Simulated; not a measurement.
# H₂ on a Mo(111) slab cut from the Im-3m phase: a line through an energy map

How does the energy of H₂ on a Mo(111) slab cut from the Im-3m phase (6 atoms of substrate and one adsorbate in a 1 × 1 cell) vary with distance H7-H8, at height of the H2 axis above the plane of Mo6 = 1.73 Å?

The COD entry's cell or inner coordinates are ideal or old and differ from later refinements, so a difference from it is no clean test against experiment.

Method: DFT PBE, scalar-relativistic, plane waves, PAW.

7 further runs of the same task are left out: 1 that didn't finish, 6 set aside as unsound or not needed.

**1. The starting structure**

The structure is monoclinic, space group Cm (No. 8). The conventional cell has a = 7.742 Å, b = 4.470 Å, c = 22.260 Å, α = 90.00°, β = 90.00°, γ = 90.00°. Around Mo (site symmetry m) lie 4 Mo at 2.66 to 2.74 Å. Mo (site symmetry m) is surrounded by 7 Mo at 2.56 to 2.74 Å. Mo (site symmetry m) is surrounded by 7 Mo at 2.43 to 2.74 Å. Around Mo (site symmetry m) lie 13 Mo at 2.66 to 3.11 Å. Around Mo (site symmetry m) lie 7 Mo at 2.56 to 2.71 Å and 1 H at 2.70 Å. H (site symmetry m) is surrounded by 1 H at 0.65 Å.

Structure file:

```xyz
8
Lattice="4.4696 0.0000 0.0000 -2.2348 3.8708 0.0000 0.0000 0.0000 22.2596" Properties=species:S:1:pos:R:3 pbc="T T T"
Mo    2.2348    1.2903    4.0000
Mo    0.0000    2.5805    4.9123
Mo    0.0000    0.0000    5.8247
Mo    2.2348    1.2903    6.6567
Mo    0.0000    2.5805    7.4686
Mo    0.0000    0.0000    8.2596
H     0.0000    0.9653    9.9896
H     0.0000    1.6153    9.9896
```

This is the geometry of the first run shown, built on a cell relaxed beforehand with the same method.

**2. Plan of the line**

Atoms count from 1 in the order of the input.

H2 lies flat over one site of a rigid substrate while its bond length and height are varied.

First coordinate, distance H7-H8: 8 values from 0.650 to 2.608 Å. Second coordinate, height of the H2 axis above the plane of Mo6: 9 values from 0.45 to 3.60 Å.

Nothing else is relaxed. Points are written as (first, second).

**3. Grid point (0.650 Å, 1.73 Å)**

A dipole layer in the vacuum cancels the field that periodic copies would set up if the slab's two faces differ.

Input file input.yaml:

```yaml
crystal:
  lattice:
    - [4.4695765307, 0.0, 0.0]
    - [-2.2347882654, 3.8707668198, 0.0]
    - [0.0, 0.0, 22.2595805625]
  atoms:
    - { symbol: Mo, position: [0.6666666667, 0.3333333333, 0.1796979053] }
    - { symbol: Mo, position: [0.3333333333, 0.6666666667, 0.2206846834] }
    - { symbol: Mo, position: [0.0, 0.0, 0.2616714615] }
    - { symbol: Mo, position: [0.6666666667, 0.3333333333, 0.2990466905] }
    - { symbol: Mo, position: [0.3333333333, 0.6666666667, 0.3355225568] }
    - { symbol: Mo, position: [0.0, 0.0, 0.3710573314] }
    - { symbol: H, position: [0.124685321, 0.2493706419, 0.4487766755] }
    - { symbol: H, position: [0.2086480124, 0.4172960247, 0.4487766755] }
basis:
  ecutwfc: 420
kpoints:
  mp_grid: { grid: [6, 6, 1] }
hamiltonian:
  xc: pbe
  pseudopotentials: { kind: paw, paw: { folder: soft_1 } }
scf:
  occupations: { method: gaussian, width: 0.1 }
output:
  forces: true
  eigenvalues: true
efield:
  axis: 3
  dipole_correction: true
  ramp_width: 0.04
```

Run with:

```sh
$ dft run input.yaml --threads 1 --pin off --max-ram 3072MiB --backend cpu --events-out ev --progress --plain --runs-dir out
```

Output, cut to the lines that bear on the results:

```text
Warning: RAYON_NUM_THREADS=1 ignored (pool sized by the plan → 1); use --threads N
[...]
Pseudopotentials: kind: paw
Pseudopotential: Mo, paw, valence charge 14, recommended cutoff 420 eV (normal), <dir>
Pseudopotential: H, paw, valence charge 1, recommended cutoff 420 eV (normal), <dir>
Functional definition: PBE
[...]
Crystal: 8 atoms, lattice volume = 385.106 Å³
Basis set: ecut = 420 eV, 7521 PW (Γ), exchange–correlation on 60×60×300 points (8 copies of the dense FFT grid, shifted against one another)
Bands: 52, of which v1, the nominal top of the filled ones, is band 43 counted from 1 (42 counted from 0)
Symmetry: 2 space group operations
Space group: Cm (ITA 8), of the structure as read, at distance tolerance 7.3e-5 Å
k-points: 13 of 36 (time reversal used)
[...]
SCF iter   1: F=—  HF=-29767.068027 eV  |F-HF|=—  |Δ(HF+E_count)|=         —  Δρ=5.88e-2  dr2=3.87e1  ethr=3.10e-3  p=0.000 e·Å  D=1.33e-7 V/Å  ΔV_dip=-0.00 eV  dr2_dipole=8.43e-1  V_vac-E_F(+/−)=5.88/5.88 eV  ⟨swp⟩=7.9  Hψ=3239  notcnv=0
[...]
SCF iter  12: F=-29760.728493 eV  HF=-29760.728493 eV  |F-HF|=2.30e-8  |Δ(HF+E_count)|=   2.00e-7  Δρ=1.63e-6  dr2=2.95e-8  ethr=1.16e-10  p=0.021 e·Å  D=1.01e-2 V/Å  ΔV_dip=-0.22 eV  dr2_dipole=2.67e-10  V_vac-E_F(+/−)=3.26/3.49 eV  ⟨swp⟩=17.5  Hψ=3306  notcnv=0
[...]
SCF converged after 12 iterations
Free energy (F): -29760.728493 eV
[...]
E sigma→0 (E₀):  -29760.706546 eV
Entropy (-TS):   -0.043894 eV (-5.487 meV/atom)
Fermi energy:    2.700660 eV
Dipole field:    D = 0.010086 V/Å  (p = 0.021465 e·Å, saw-weighted, corrected)
Work function:   Φ+ = 3.2610 eV   Φ− = 3.4855 eV
Levels:          The Fermi level and band energies are counted from a zero that moves with the ramp; work functions are not
[...]
--- Forces (eV/Å), atoms counted from 1 ---
  atom   1  Mo     0.00000000    -0.09315668     1.51193775
  atom   2  Mo    -0.00000000     0.00075078    -0.18252237
  atom   3  Mo     0.00000000    -0.00796305    -1.70199531
  atom   4  Mo    -0.00000000     0.22858144    -0.42633659
  atom   5  Mo    -0.00000000     0.33427490    -0.01433364
  atom   6  Mo     0.00000000    -0.26039666     0.30553801
  atom   7  H      0.00000000    -5.86298506     0.88795993
  atom   8  H     -0.00000000     5.66088102    -0.38038226
[...]
--- Band table (eV; the first three rows and the last of 13) ---
[...]
```

Run time: 26 s. Hardware: 1 thread of Arm Neoverse V2, shared host; peak memory 0.53 GiB.

This gives work function 3.26 eV (top face), 3.49 eV (bottom face); dipole along +c 0.021 e·Å per cell.

**4. Grid point (0.915 Å, 1.73 Å)**

Edit input.yaml of step 3 so:

```diff
@@ -12,4 +12,4 @@
     - { symbol: Mo, position: [0.0, 0.0, 0.3710573314] }
-    - { symbol: H, position: [0.124685321, 0.2493706419, 0.4487766755] }
-    - { symbol: H, position: [0.2086480124, 0.4172960247, 0.4487766755] }
+    - { symbol: H, position: [0.1075698493, 0.2151396985, 0.4487766755] }
+    - { symbol: H, position: [0.2257634841, 0.4515269682, 0.4487766755] }
 basis:
```

Run with:

```sh
$ dft run input.yaml --threads 1 --pin off --max-ram 3072MiB --backend cpu --events-out ev --progress --plain --runs-dir out
```

Output, cut to the lines that bear on the results:

```text
[...]
SCF converged after 12 iterations
Free energy (F): -29760.976139 eV
[...]
E sigma→0 (E₀):  -29760.955325 eV
Entropy (-TS):   -0.041629 eV (-5.204 meV/atom)
Fermi energy:    2.513769 eV
Dipole field:    D = -0.013790 V/Å  (p = -0.029347 e·Å, saw-weighted, corrected)
Work function:   Φ+ = 3.7744 eV   Φ− = 3.4674 eV
Levels:          The Fermi level and band energies are counted from a zero that moves with the ramp; work functions are not
[...]
--- Forces (eV/Å), atoms counted from 1 ---
  atom   1  Mo     0.00000000    -0.08416856     1.54083222
  atom   2  Mo     0.00000000    -0.02996296    -0.27103136
  atom   3  Mo    -0.00000000     0.01380076    -1.81719398
  atom   4  Mo    -0.00000000     0.18090282    -0.52572160
  atom   5  Mo    -0.00000000     0.32538827     0.24311325
  atom   6  Mo     0.00000000    -0.04656506     0.75202788
  atom   7  H     -0.00000000     1.40699619     0.85956316
  atom   8  H      0.00000000    -1.76640175    -0.78167176
[...]
--- Band table (eV; the first three rows and the last of 13) ---
[...]
```

Run time: 25 s. Hardware: 1 thread of Arm Neoverse V2, shared host; peak memory 0.53 GiB.

Read from this run: work function 3.77 eV (top face), 3.47 eV (bottom face); dipole along +c -0.029 e·Å per cell.

**5. The run at (1.172 Å, 1.73 Å)**

Edit input.yaml of step 4 so:

```diff
@@ -12,4 +12,4 @@
     - { symbol: Mo, position: [0.0, 0.0, 0.3710573314] }
-    - { symbol: H, position: [0.1075698493, 0.2151396985, 0.4487766755] }
-    - { symbol: H, position: [0.2257634841, 0.4515269682, 0.4487766755] }
+    - { symbol: H, position: [0.090971071, 0.1819421421, 0.4487766755] }
+    - { symbol: H, position: [0.2423622623, 0.4847245246, 0.4487766755] }
 basis:
```

Run with:

```sh
$ dft run input.yaml --threads 1 --pin off --max-ram 3072MiB --backend cpu --events-out ev --progress --plain --runs-dir out
```

Output, cut to the lines that bear on the results:

```text
[...]
SCF converged after 12 iterations
Free energy (F): -29760.483627 eV
[...]
E sigma→0 (E₀):  -29760.464762 eV
Entropy (-TS):   -0.037731 eV (-4.716 meV/atom)
Fermi energy:    2.255612 eV
Dipole field:    D = -0.045191 V/Å  (p = -0.096177 e·Å, saw-weighted, corrected)
Work function:   Φ+ = 4.4553 eV   Φ− = 3.4493 eV
Levels:          The Fermi level and band energies are counted from a zero that moves with the ramp; work functions are not
[...]
--- Forces (eV/Å), atoms counted from 1 ---
  atom   1  Mo     0.00000000    -0.05506167     1.57019247
  atom   2  Mo     0.00000000    -0.06888027    -0.38759199
  atom   3  Mo    -0.00000000     0.07553896    -1.98438125
  atom   4  Mo    -0.00000000     0.07716713    -0.61428601
  atom   5  Mo    -0.00000000     0.27800908     0.61647548
  atom   6  Mo    -0.00000000     0.11405082     1.33256621
  atom   7  H     -0.00000000     1.62901693     0.63508786
  atom   8  H      0.00000000    -2.04984784    -1.16796231
[...]
--- Band table (eV; the first three rows and the last of 13) ---
[...]
```

Wall time 30 s (1 thread of Arm Neoverse V2, shared host); peak memory 0.53 GiB.

This gives work function 4.46 eV (top face), 3.45 eV (bottom face); dipole along +c -0.096 e·Å per cell.

**6. Point (1.479 Å, 1.73 Å)**

Edit input.yaml of step 5 so:

```diff
@@ -12,4 +12,4 @@
     - { symbol: Mo, position: [0.0, 0.0, 0.3710573314] }
-    - { symbol: H, position: [0.090971071, 0.1819421421, 0.4487766755] }
-    - { symbol: H, position: [0.2423622623, 0.4847245246, 0.4487766755] }
+    - { symbol: H, position: [0.0711429585, 0.142285917, 0.4487766755] }
+    - { symbol: H, position: [0.2621903748, 0.5243807496, 0.4487766755] }
 basis:
```

Run with:

```sh
$ dft run input.yaml --threads 1 --pin off --max-ram 3072MiB --backend cpu --events-out ev --progress --plain --runs-dir out
```

Output, cut to the lines that bear on the results:

```text
Warning: RAYON_NUM_THREADS=1 ignored (pool sized by the plan → 1); use --threads N
[...]
[... 4 set-up lines as earlier in the session ...]
[...]
Crystal: 8 atoms, lattice volume = 385.106 Å³
Basis set: ecut = 420 eV, 7521 PW (Γ), exchange–correlation on 60×60×300 points (8 copies of the dense FFT grid, shifted against one another)
Bands: 52, of which v1, the nominal top of the filled ones, is band 43 counted from 1 (42 counted from 0)
[... 2 set-up lines as earlier in the session ...]
k-points: 13 of 36 (time reversal used)
[...]
SCF converged after 12 iterations
Free energy (F): -29760.055092 eV
[...]
E sigma→0 (E₀):  -29760.038213 eV
Entropy (-TS):   -0.033757 eV (-4.220 meV/atom)
Fermi energy:    1.980146 eV
Dipole field:    D = -0.077598 V/Å  (p = -0.165146 e·Å, saw-weighted, corrected)
Work function:   Φ+ = 5.1653 eV   Φ− = 3.4380 eV
Levels:          The Fermi level and band energies are counted from a zero that moves with the ramp; work functions are not
[...]
--- Forces (eV/Å), atoms counted from 1 ---
  atom   1  Mo     0.00000000    -0.02009207     1.60413521
  atom   2  Mo     0.00000000    -0.09911969    -0.52658206
  atom   3  Mo    -0.00000000     0.15583436    -2.18391659
  atom   4  Mo     0.00000000    -0.04151941    -0.70708846
  atom   5  Mo    -0.00000000     0.19256124     1.08591007
  atom   6  Mo    -0.00000000     0.11967281     1.84921367
  atom   7  H     -0.00000000     0.80602919     0.38078338
  atom   8  H      0.00000000    -1.11337392    -1.50231975
[...]
--- Band table (eV; the first three rows and the last of 13) ---
[...]
```

Run time: 30 s. Hardware: 1 thread of Arm Neoverse V2, shared host; peak memory 0.53 GiB.

Read from this run: work function 5.17 eV (top face), 3.44 eV (bottom face); dipole along +c -0.165 e·Å per cell.

[end of part 1 of 2]
